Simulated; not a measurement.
# VH₂O (sextet): wB97M-V, B2PLYP over a scan of the distance V1–O2, def2-SVP

Aim: run VH₂O (sextet) with these functionals over a scan of the distance V1–O2, and hold them against the top wave-function level at the same points.

Method: def2-SVP, all electrons in the functionals, frozen cores in the correlation of double hybrids and RPA; program: unnamed code, Gaussian basis.

The runs, in order: wB97M-V, B2PLYP, at 1.768 Å; 1.976 Å; 2.202 Å; 2.449 Å; 2.663 Å; 2.985 Å; 3.562 Å; 4.170 Å; 4.755 Å; 6.089 Å; 7.371 Å.

30 further runs of the same task are left out: 11 for a known fault of the program, 15 that didn't finish, 4 set aside as unsound or not needed.

**1. The geometry**

The geometry derives from a PBE0/def2-TZVP stationary point (not a proven minimum). One bond is set to the value named and the two fragments are kept rigid.

4 atoms, charge 0, spin multiplicity 6.

Atoms are counted from 1 here; the program's logs count them from 0.

Bond lengths: V1–O2 2.202 Å, O2–H3 0.962 Å, O2–H4 0.962 Å. Angles: V1–O2–H3 125.8°, V1–O2–H4 125.8°, H3–O2–H4 108.4°.

Geometry (Å):

```xyz
4
H2OV
V     0.0000    0.0000    0.5917
O     0.0000    0.0000   -1.6102
H     0.0000    0.7803   -2.1727
H     0.0000   -0.7803   -2.1727
```

No dispersion term is added; wB97M-V holds VV10 nonlocal correlation.

The geometry shown and the zero of energy belong to the point 2.202 Å. The yardstick, UCCSD(T), and other wave-function levels (R restricted, U unrestricted, valence and pair active spaces) come from earlier runs.

**2. wB97M-V, 1.768 Å**

The input, in.yaml:

```yaml
crystal:
  periodic: [false, false, false]
  atoms:
    - {symbol: V, position_ang: [0.000000, 0.000000, 0.478342]}
    - {symbol: O, position_ang: [0.000000, 0.000000, -1.289658]}
    - {symbol: H, position_ang: [0.000000, 0.780254, -1.852159]}
    - {symbol: H, position_ang: [0.000000, -0.780254, -1.852159]}
basis:
  gaussian: {orbitals: def2-SVP}
magnetization: {spin_polarized: true, initial_magnetization: 5}
hamiltonian: {xc: {name: wB97M-V}}
output: {orbitals: {seedname: orbitals}}
```

The run is started by

```console
> dft run in.yaml --threads 1 --pin off --events-out ev --progress --plain --max-ram 2393MiB
```

Output, shortened:

```text
Functional definition: wB97M-V
  name "wB97M-V"
  cite "Mardirossian & Head-Gordon, J. Chem. Phys. 144, 214110 (2016) doi:10.1063/1.4952647"
  cite "Becke, J. Chem. Phys. 107, 8554 (1997) doi:10.1063/1.475007"
  cite "Vydrov & Van Voorhis, J. Chem. Phys. 133, 244103 (2010) doi:10.1063/1.3521275"
  # Of w^i u^j: cxij and so on, Table III.
[...]
  gx(w, u) = 1 - cx + cx01*u + cx10*w
  gss(w, u) = css00 + css04*u^4 + css10*w + css20*w^2 + css43*w^4*u^3
  gos(w, u) = cos00 + cos10*w + (cos20 + cos21*u)*w^2 + (cos60 + cos61*u)*w^6
[...]
      + integral(e_c_pw_mod_opposite_spin*gos(b97_w_opposite, b97_u_opposite)) + vv10(b, c)
583 factors; integrals over basis functions are off by at most 1.7e-3 eV
121 factors; integrals over basis functions are off by at most 2.0e-4 eV
[...]
mean field -27755.69899435 eV, -1020.0031245539 hartree, gradient 1.0e-5 eV, S^2 8.751179; 3 other end points of the search recorded, 0 dependent functions left out
reference -27755.69903936 eV, -1020.0031262079 hartree; 19, 14 occupied and 36, 41 virtual orbitals, 583 factors
Total energy: -27755.69903936 eV, -1020.0031262079 hartree
```

Wall time 26 s (1 thread of Arm Neoverse V2, shared host); peak memory 0.27 GiB.

From the report: ⟨S²⟩ of the determinant 8.751 (pure sextet: 8.75).

**3. wB97M-V, 1.976 Å**

The input, in.yaml:

```yaml
crystal:
  periodic: [false, false, false]
  atoms:
    - {symbol: V, position_ang: [0.000000, 0.000000, 0.532683]}
    - {symbol: O, position_ang: [0.000000, 0.000000, -1.443317]}
    - {symbol: H, position_ang: [0.000000, 0.780254, -2.005818]}
    - {symbol: H, position_ang: [0.000000, -0.780254, -2.005818]}
basis:
  gaussian: {orbitals: def2-SVP}
magnetization: {spin_polarized: true, initial_magnetization: 5}
hamiltonian: {xc: {name: wB97M-V}}
output: {forces: true, orbitals: {seedname: orbitals}}
```

The command is unchanged.

Output, shortened:

```text
Functional definition: wB97M-V
  name "wB97M-V"
  cite "Mardirossian & Head-Gordon, J. Chem. Phys. 144, 214110 (2016) doi:10.1063/1.4952647"
  cite "Becke, J. Chem. Phys. 107, 8554 (1997) doi:10.1063/1.475007"
  cite "Vydrov & Van Voorhis, J. Chem. Phys. 133, 244103 (2010) doi:10.1063/1.3521275"
  # Of w^i u^j: cxij and so on, Table III.
[...]
  gx(w, u) = 1 - cx + cx01*u + cx10*w
  gss(w, u) = css00 + css04*u^4 + css10*w + css20*w^2 + css43*w^4*u^3
  gos(w, u) = cos00 + cos10*w + (cos20 + cos21*u)*w^2 + (cos60 + cos61*u)*w^6
[...]
      + integral(e_c_pw_mod_opposite_spin*gos(b97_w_opposite, b97_u_opposite)) + vv10(b, c)
582 factors; integrals over basis functions are off by at most 1.2e-3 eV
121 factors; integrals over basis functions are off by at most 2.1e-4 eV
[...]
mean field -27756.53777342 eV, -1020.0339491162 hartree, gradient 8.3e-6 eV, S^2 8.750765; 5 other end points of the search recorded, 0 dependent functions left out
[...]
reference -27756.53782050 eV, -1020.0339508462 hartree; 19, 14 occupied and 36, 41 virtual orbitals, 582 factors
Total energy: -27756.53782050 eV, -1020.0339508462 hartree
Atom 0 at     0.000000     0.000000     0.532683 Å, force    -0.000000     0.000000     1.972649 eV/Å
Atom 1 at     0.000000     0.000000    -1.443317 Å, force     0.000000     0.000000    -1.394021 eV/Å
Atom 2 at     0.000000     0.780254    -2.005818 Å, force    -0.000000     0.215766    -0.289314 eV/Å
Atom 3 at     0.000000    -0.780254    -2.005818 Å, force    -0.000000    -0.215766    -0.289314 eV/Å
Dipole moment:     0.000000     0.000000    -0.944943 e Å
```

It took 27 s on 1 thread of Arm Neoverse V2, shared host; peak memory 0.27 GiB.

From the report: ⟨S²⟩ of the determinant 8.751 (pure sextet: 8.75).

**4. wB97M-V, 2.202 Å**

The input, in.yaml:

```yaml
crystal:
  periodic: [false, false, false]
  atoms:
    - {symbol: V, position_ang: [0.000000, 0.000000, 0.591702]}
    - {symbol: O, position_ang: [0.000000, 0.000000, -1.610202]}
    - {symbol: H, position_ang: [0.000000, 0.780254, -2.172703]}
    - {symbol: H, position_ang: [0.000000, -0.780254, -2.172703]}
basis:
  gaussian: {orbitals: def2-SVP}
magnetization: {spin_polarized: true, initial_magnetization: 5}
hamiltonian: {xc: {name: wB97M-V}}
output: {orbitals: {seedname: orbitals}}
```

Launched as before.

Output, shortened:

```text
Functional definition: wB97M-V
  name "wB97M-V"
  cite "Mardirossian & Head-Gordon, J. Chem. Phys. 144, 214110 (2016) doi:10.1063/1.4952647"
  cite "Becke, J. Chem. Phys. 107, 8554 (1997) doi:10.1063/1.475007"
  cite "Vydrov & Van Voorhis, J. Chem. Phys. 133, 244103 (2010) doi:10.1063/1.3521275"
  # Of w^i u^j: cxij and so on, Table III.
[...]
  gx(w, u) = 1 - cx + cx01*u + cx10*w
  gss(w, u) = css00 + css04*u^4 + css10*w + css20*w^2 + css43*w^4*u^3
  gos(w, u) = cos00 + cos10*w + (cos20 + cos21*u)*w^2 + (cos60 + cos61*u)*w^6
[...]
      + integral(e_c_pw_mod_opposite_spin*gos(b97_w_opposite, b97_u_opposite)) + vv10(b, c)
582 factors; integrals over basis functions are off by at most 1.2e-3 eV
121 factors; integrals over basis functions are off by at most 2.1e-4 eV
[...]
mean field -27756.72211137 eV, -1020.0407234109 hartree, gradient 8.4e-6 eV, S^2 8.750530; 4 other end points of the search recorded, 0 dependent functions left out
reference -27756.72215987 eV, -1020.0407251933 hartree; 19, 14 occupied and 36, 41 virtual orbitals, 582 factors
Total energy: -27756.72215987 eV, -1020.0407251933 hartree
```

It took 28 s on 1 thread of Arm Neoverse V2, shared host; peak memory 0.27 GiB.

From the report: ⟨S²⟩ of the determinant 8.751 (pure sextet: 8.75).

**5. wB97M-V, 2.449 Å**

The input, in.yaml:

```yaml
crystal:
  periodic: [false, false, false]
  atoms:
    - {symbol: V, position_ang: [0.000000, 0.000000, 0.656257]}
    - {symbol: O, position_ang: [0.000000, 0.000000, -1.792743]}
    - {symbol: H, position_ang: [0.000000, 0.780254, -2.355244]}
    - {symbol: H, position_ang: [0.000000, -0.780254, -2.355244]}
basis:
  gaussian: {orbitals: def2-SVP}
magnetization: {spin_polarized: true, initial_magnetization: 5}
hamiltonian: {xc: {name: wB97M-V}}
output: {forces: true, orbitals: {seedname: orbitals}}
```

Launched as before.

Output, shortened:

```text
Functional definition: wB97M-V
  name "wB97M-V"
  cite "Mardirossian & Head-Gordon, J. Chem. Phys. 144, 214110 (2016) doi:10.1063/1.4952647"
  cite "Becke, J. Chem. Phys. 107, 8554 (1997) doi:10.1063/1.475007"
  cite "Vydrov & Van Voorhis, J. Chem. Phys. 133, 244103 (2010) doi:10.1063/1.3521275"
  # Of w^i u^j: cxij and so on, Table III.
[...]
  gx(w, u) = 1 - cx + cx01*u + cx10*w
  gss(w, u) = css00 + css04*u^4 + css10*w + css20*w^2 + css43*w^4*u^3
  gos(w, u) = cos00 + cos10*w + (cos20 + cos21*u)*w^2 + (cos60 + cos61*u)*w^6
[...]
      + integral(e_c_pw_mod_opposite_spin*gos(b97_w_opposite, b97_u_opposite)) + vv10(b, c)
584 factors; integrals over basis functions are off by at most 7.3e-4 eV
121 factors; integrals over basis functions are off by at most 2.5e-4 eV
[...]
mean field -27756.63495349 eV, -1020.0375204178 hartree, gradient 9.9e-6 eV, S^2 8.750415; 4 other end points of the search recorded, 0 dependent functions left out
[...]
reference -27756.63500342 eV, -1020.0375222526 hartree; 19, 14 occupied and 36, 41 virtual orbitals, 584 factors
Total energy: -27756.63500342 eV, -1020.0375222526 hartree
Atom 0 at     0.000000     0.000000     0.656257 Å, force    -0.000000     0.000000    -0.563967 eV/Å
Atom 1 at     0.000000     0.000000    -1.792743 Å, force    -0.000000     0.000000     0.934238 eV/Å
Atom 2 at     0.000000     0.780254    -2.355244 Å, force     0.000000     0.019481    -0.185135 eV/Å
Atom 3 at     0.000000    -0.780254    -2.355244 Å, force    -0.000000    -0.019481    -0.185135 eV/Å
Dipole moment:    -0.000000     0.000000    -0.889483 e Å
```

It took 29 s on 1 thread of Arm Neoverse V2, shared host; peak memory 0.27 GiB.

From the report: ⟨S²⟩ of the determinant 8.750 (pure sextet: 8.75).

From 2.202 Å: +0.087 eV.

**6. wB97M-V, 2.663 Å**

The input, in.yaml:

```yaml
crystal:
  periodic: [false, false, false]
  atoms:
    - {symbol: V, position_ang: [0.000000, 0.000000, 0.712165]}
    - {symbol: O, position_ang: [0.000000, 0.000000, -1.950835]}
    - {symbol: H, position_ang: [0.000000, 0.780254, -2.513336]}
    - {symbol: H, position_ang: [0.000000, -0.780254, -2.513336]}
basis:
  gaussian: {orbitals: def2-SVP}
magnetization: {spin_polarized: true, initial_magnetization: 5}
hamiltonian: {xc: {name: wB97M-V}}
output: {orbitals: {seedname: orbitals}}
```

Same command.

Output, shortened:

```text
Functional definition: wB97M-V
  name "wB97M-V"
  cite "Mardirossian & Head-Gordon, J. Chem. Phys. 144, 214110 (2016) doi:10.1063/1.4952647"
  cite "Becke, J. Chem. Phys. 107, 8554 (1997) doi:10.1063/1.475007"
  cite "Vydrov & Van Voorhis, J. Chem. Phys. 133, 244103 (2010) doi:10.1063/1.3521275"
  # Of w^i u^j: cxij and so on, Table III.
[...]
  gx(w, u) = 1 - cx + cx01*u + cx10*w
  gss(w, u) = css00 + css04*u^4 + css10*w + css20*w^2 + css43*w^4*u^3
  gos(w, u) = cos00 + cos10*w + (cos20 + cos21*u)*w^2 + (cos60 + cos61*u)*w^6
[...]
      + integral(e_c_pw_mod_opposite_spin*gos(b97_w_opposite, b97_u_opposite)) + vv10(b, c)
585 factors; integrals over basis functions are off by at most 7.6e-4 eV
121 factors; integrals over basis functions are off by at most 2.8e-4 eV
[...]
mean field -27756.50783856 eV, -1020.0328490302 hartree, gradient 1.0e-5 eV, S^2 8.750380; 4 other end points of the search recorded, 0 dependent functions left out
reference -27756.50788911 eV, -1020.0328508880 hartree; 19, 14 occupied and 36, 41 virtual orbitals, 585 factors
Total energy: -27756.50788911 eV, -1020.0328508880 hartree
```

It took 28 s on 1 thread of Arm Neoverse V2, shared host; peak memory 0.27 GiB.

From the report: ⟨S²⟩ of the determinant 8.750 (pure sextet: 8.75).

From 2.202 Å: +0.214 eV.

**7. wB97M-V, 2.985 Å**

The input, in.yaml:

```yaml
crystal:
  periodic: [false, false, false]
  atoms:
    - {symbol: V, position_ang: [0.000000, 0.000000, 2.520000]}
    - {symbol: O, position_ang: [0.000000, 0.000000, -0.464999]}
    - {symbol: H, position_ang: [0.000000, 0.780254, -1.027500]}
    - {symbol: H, position_ang: [0.000000, -0.780254, -1.027500]}
basis:
  gaussian: {orbitals: def2-SVP}
magnetization: {spin_polarized: true, initial_magnetization: 5}
hamiltonian: {xc: {name: wB97M-V}}
output: {orbitals: {seedname: orbitals}}
```

Same command.

Output, shortened:

```text
Functional definition: wB97M-V
  name "wB97M-V"
  cite "Mardirossian & Head-Gordon, J. Chem. Phys. 144, 214110 (2016) doi:10.1063/1.4952647"
  cite "Becke, J. Chem. Phys. 107, 8554 (1997) doi:10.1063/1.475007"
  cite "Vydrov & Van Voorhis, J. Chem. Phys. 133, 244103 (2010) doi:10.1063/1.3521275"
  # Of w^i u^j: cxij and so on, Table III.
[...]
  gx(w, u) = 1 - cx + cx01*u + cx10*w
  gss(w, u) = css00 + css04*u^4 + css10*w + css20*w^2 + css43*w^4*u^3
  gos(w, u) = cos00 + cos10*w + (cos20 + cos21*u)*w^2 + (cos60 + cos61*u)*w^6
[...]
      + integral(e_c_pw_mod_opposite_spin*gos(b97_w_opposite, b97_u_opposite)) + vv10(b, c)
586 factors; integrals over basis functions are off by at most 7.8e-4 eV
121 factors; integrals over basis functions are off by at most 3.2e-4 eV
[...]
mean field -27756.34401373 eV, -1020.0268285790 hartree, gradient 8.4e-6 eV, S^2 8.750359; 4 other end points of the search recorded, 0 dependent functions left out
reference -27756.34406475 eV, -1020.0268304540 hartree; 19, 14 occupied and 36, 41 virtual orbitals, 586 factors
Total energy: -27756.34406475 eV, -1020.0268304540 hartree
```

Run time: 43 s. Hardware: 1 thread of Arm Neoverse V2, shared host; peak memory 0.28 GiB.

From the report: ⟨S²⟩ of the determinant 8.750 (pure sextet: 8.75).

From 2.202 Å: +0.378 eV.

**8. wB97M-V, 3.562 Å**

The input, in.yaml:

```yaml
crystal:
  periodic: [false, false, false]
  atoms:
    - {symbol: V, position_ang: [0.000000, 0.000000, 2.952750]}
    - {symbol: O, position_ang: [0.000000, 0.000000, -0.609249]}
    - {symbol: H, position_ang: [0.000000, 0.780254, -1.171750]}
    - {symbol: H, position_ang: [0.000000, -0.780254, -1.171750]}
basis:
  gaussian: {orbitals: def2-SVP}
magnetization: {spin_polarized: true, initial_magnetization: 5}
hamiltonian: {xc: {name: wB97M-V}}
output: {forces: true, orbitals: {seedname: orbitals}}
```

Same command.

Output, shortened:

```text
Functional definition: wB97M-V
  name "wB97M-V"
  cite "Mardirossian & Head-Gordon, J. Chem. Phys. 144, 214110 (2016) doi:10.1063/1.4952647"
  cite "Becke, J. Chem. Phys. 107, 8554 (1997) doi:10.1063/1.475007"
  cite "Vydrov & Van Voorhis, J. Chem. Phys. 133, 244103 (2010) doi:10.1063/1.3521275"
  # Of w^i u^j: cxij and so on, Table III.
[...]
  gx(w, u) = 1 - cx + cx01*u + cx10*w
  gss(w, u) = css00 + css04*u^4 + css10*w + css20*w^2 + css43*w^4*u^3
  gos(w, u) = cos00 + cos10*w + (cos20 + cos21*u)*w^2 + (cos60 + cos61*u)*w^6
[...]
      + integral(e_c_pw_mod_opposite_spin*gos(b97_w_opposite, b97_u_opposite)) + vv10(b, c)
585 factors; integrals over basis functions are off by at most 7.8e-4 eV
121 factors; integrals over basis functions are off by at most 3.6e-4 eV
[...]
mean field -27756.17837549 eV, -1020.0207414859 hartree, gradient 4.8e-9 eV, S^2 8.750331; 7 other end points of the search recorded, 0 dependent functions left out
[...]
reference -27756.17842951 eV, -1020.0207434711 hartree; 19, 14 occupied and 36, 41 virtual orbitals, 585 factors
Total energy: -27756.17842951 eV, -1020.0207434711 hartree
Atom 0 at     0.000000     0.000000     2.952750 Å, force     0.000000     0.000000    -0.176183 eV/Å
Atom 1 at     0.000000     0.000000    -0.609249 Å, force    -0.000000     0.000000     0.759555 eV/Å
Atom 2 at     0.000000     0.780254    -1.171750 Å, force     0.000000    -0.184262    -0.291686 eV/Å
Atom 3 at     0.000000    -0.780254    -1.171750 Å, force     0.000000     0.184262    -0.291686 eV/Å
Dipole moment:    -0.000000    -0.000000    -0.614079 e Å
```

It took 4.7 min on 1 thread of Arm Neoverse V2, shared host; peak memory 0.3 GiB.

From the report: ⟨S²⟩ of the determinant 8.750 (pure sextet: 8.75).

From 2.202 Å: +0.544 eV.

**9. wB97M-V, 4.170 Å**

The input, in.yaml:

```yaml
crystal:
  periodic: [false, false, false]
  atoms:
    - {symbol: V, position_ang: [0.000000, 0.000000, 3.408750]}
    - {symbol: O, position_ang: [0.000000, 0.000000, -0.761250]}
    - {symbol: H, position_ang: [0.000000, 0.780254, -1.323750]}
    - {symbol: H, position_ang: [0.000000, -0.780254, -1.323750]}
basis:
  gaussian: {orbitals: def2-SVP}
magnetization: {spin_polarized: true, initial_magnetization: 5}
hamiltonian: {xc: {name: wB97M-V}}
output: {forces: true, orbitals: {seedname: orbitals}}
```

The command is unchanged.

Output, shortened:

```text
Functional definition: wB97M-V
  name "wB97M-V"
  cite "Mardirossian & Head-Gordon, J. Chem. Phys. 144, 214110 (2016) doi:10.1063/1.4952647"
  cite "Becke, J. Chem. Phys. 107, 8554 (1997) doi:10.1063/1.475007"
  cite "Vydrov & Van Voorhis, J. Chem. Phys. 133, 244103 (2010) doi:10.1063/1.3521275"
  # Of w^i u^j: cxij and so on, Table III.
[...]
  gx(w, u) = 1 - cx + cx01*u + cx10*w
  gss(w, u) = css00 + css04*u^4 + css10*w + css20*w^2 + css43*w^4*u^3
  gos(w, u) = cos00 + cos10*w + (cos20 + cos21*u)*w^2 + (cos60 + cos61*u)*w^6
[...]
      + integral(e_c_pw_mod_opposite_spin*gos(b97_w_opposite, b97_u_opposite)) + vv10(b, c)
587 factors; integrals over basis functions are off by at most 7.8e-4 eV
121 factors; integrals over basis functions are off by at most 3.9e-4 eV
[...]
mean field -27756.11416549 eV, -1020.0183818119 hartree, gradient 2.7e-9 eV, S^2 8.750327; 7 other end points of the search recorded, 0 dependent functions left out
[...]
reference -27756.11422039 eV, -1020.0183838296 hartree; 19, 14 occupied and 36, 41 virtual orbitals, 587 factors
Total energy: -27756.11422039 eV, -1020.0183838296 hartree
Atom 0 at     0.000000     0.000000     3.408750 Å, force    -0.000000     0.000000    -0.056134 eV/Å
Atom 1 at     0.000000     0.000000    -0.761250 Å, force     0.000000     0.000000     0.691212 eV/Å
Atom 2 at     0.000000     0.780254    -1.323750 Å, force    -0.000000    -0.217609    -0.317539 eV/Å
Atom 3 at     0.000000    -0.780254    -1.323750 Å, force     0.000000     0.217609    -0.317539 eV/Å
Dipole moment:     0.000000     0.000000    -0.514520 e Å
```

It took 3.9 min on 1 thread of Arm Neoverse V2, shared host; peak memory 0.29 GiB.

From the report: ⟨S²⟩ of the determinant 8.750 (pure sextet: 8.75).

From 2.202 Å: +0.608 eV.

**10. wB97M-V, 4.755 Å**

The input, in.yaml:

```yaml
crystal:
  periodic: [false, false, false]
  atoms:
    - {symbol: V, position_ang: [0.000000, 0.000000, 3.847501]}
    - {symbol: O, position_ang: [0.000000, 0.000000, -0.907499]}
    - {symbol: H, position_ang: [0.000000, 0.780254, -1.470000]}
    - {symbol: H, position_ang: [0.000000, -0.780254, -1.470000]}
basis:
  gaussian: {orbitals: def2-SVP}
magnetization: {spin_polarized: true, initial_magnetization: 5}
hamiltonian: {xc: {name: wB97M-V}}
output: {orbitals: {seedname: orbitals}}
```

Same command.

Output, shortened:

```text
Functional definition: wB97M-V
  name "wB97M-V"
  cite "Mardirossian & Head-Gordon, J. Chem. Phys. 144, 214110 (2016) doi:10.1063/1.4952647"
  cite "Becke, J. Chem. Phys. 107, 8554 (1997) doi:10.1063/1.475007"
  cite "Vydrov & Van Voorhis, J. Chem. Phys. 133, 244103 (2010) doi:10.1063/1.3521275"
  # Of w^i u^j: cxij and so on, Table III.
[...]
  gx(w, u) = 1 - cx + cx01*u + cx10*w
  gss(w, u) = css00 + css04*u^4 + css10*w + css20*w^2 + css43*w^4*u^3
  gos(w, u) = cos00 + cos10*w + (cos20 + cos21*u)*w^2 + (cos60 + cos61*u)*w^6
[...]
      + integral(e_c_pw_mod_opposite_spin*gos(b97_w_opposite, b97_u_opposite)) + vv10(b, c)
586 factors; integrals over basis functions are off by at most 7.8e-4 eV
121 factors; integrals over basis functions are off by at most 4.0e-4 eV
[...]
mean field -27756.09273681 eV, -1020.0175943223 hartree, gradient 3.8e-6 eV, S^2 8.750322; 7 other end points of the search recorded, 0 dependent functions left out
reference -27756.09278913 eV, -1020.0175962449 hartree; 19, 14 occupied and 36, 41 virtual orbitals, 586 factors
Total energy: -27756.09278913 eV, -1020.0175962449 hartree
```

Wall time 3.6 min (1 thread of Arm Neoverse V2, shared host); peak memory 0.3 GiB.

From the report: ⟨S²⟩ of the determinant 8.750 (pure sextet: 8.75).

From 2.202 Å: +0.629 eV.

**11. wB97M-V, 6.089 Å**

The input, in.yaml:

```yaml
crystal:
  periodic: [false, false, false]
  atoms:
    - {symbol: V, position_ang: [0.000000, 0.000000, 4.848000]}
    - {symbol: O, position_ang: [0.000000, 0.000000, -1.241000]}
    - {symbol: H, position_ang: [0.000000, 0.780254, -1.803501]}
    - {symbol: H, position_ang: [0.000000, -0.780254, -1.803501]}
basis:
  gaussian: {orbitals: def2-SVP}
magnetization: {spin_polarized: true, initial_magnetization: 5}
hamiltonian: {xc: {name: wB97M-V}}
output: {orbitals: {seedname: orbitals}}
```

The command is unchanged.

Output, shortened:

```text
Functional definition: wB97M-V
  name "wB97M-V"
  cite "Mardirossian & Head-Gordon, J. Chem. Phys. 144, 214110 (2016) doi:10.1063/1.4952647"
  cite "Becke, J. Chem. Phys. 107, 8554 (1997) doi:10.1063/1.475007"
  cite "Vydrov & Van Voorhis, J. Chem. Phys. 133, 244103 (2010) doi:10.1063/1.3521275"
  # Of w^i u^j: cxij and so on, Table III.
[...]
  gx(w, u) = 1 - cx + cx01*u + cx10*w
  gss(w, u) = css00 + css04*u^4 + css10*w + css20*w^2 + css43*w^4*u^3
  gos(w, u) = cos00 + cos10*w + (cos20 + cos21*u)*w^2 + (cos60 + cos61*u)*w^6
[...]
      + integral(e_c_pw_mod_opposite_spin*gos(b97_w_opposite, b97_u_opposite)) + vv10(b, c)
586 factors; integrals over basis functions are off by at most 7.8e-4 eV
122 factors; integrals over basis functions are off by at most 4.1e-4 eV
[...]
mean field -27756.07350289 eV, -1020.0168874887 hartree, gradient 5.0e-6 eV, S^2 8.750321; 8 other end points of the search recorded, 0 dependent functions left out
reference -27756.07355535 eV, -1020.0168894166 hartree; 19, 14 occupied and 36, 41 virtual orbitals, 586 factors
Total energy: -27756.07355535 eV, -1020.0168894166 hartree
```

It took 4.4 min on 1 thread of Arm Neoverse V2, shared host; peak memory 0.29 GiB.

From the report: ⟨S²⟩ of the determinant 8.750 (pure sextet: 8.75).

From 2.202 Å: +0.649 eV.

[end of part 1 of 2]
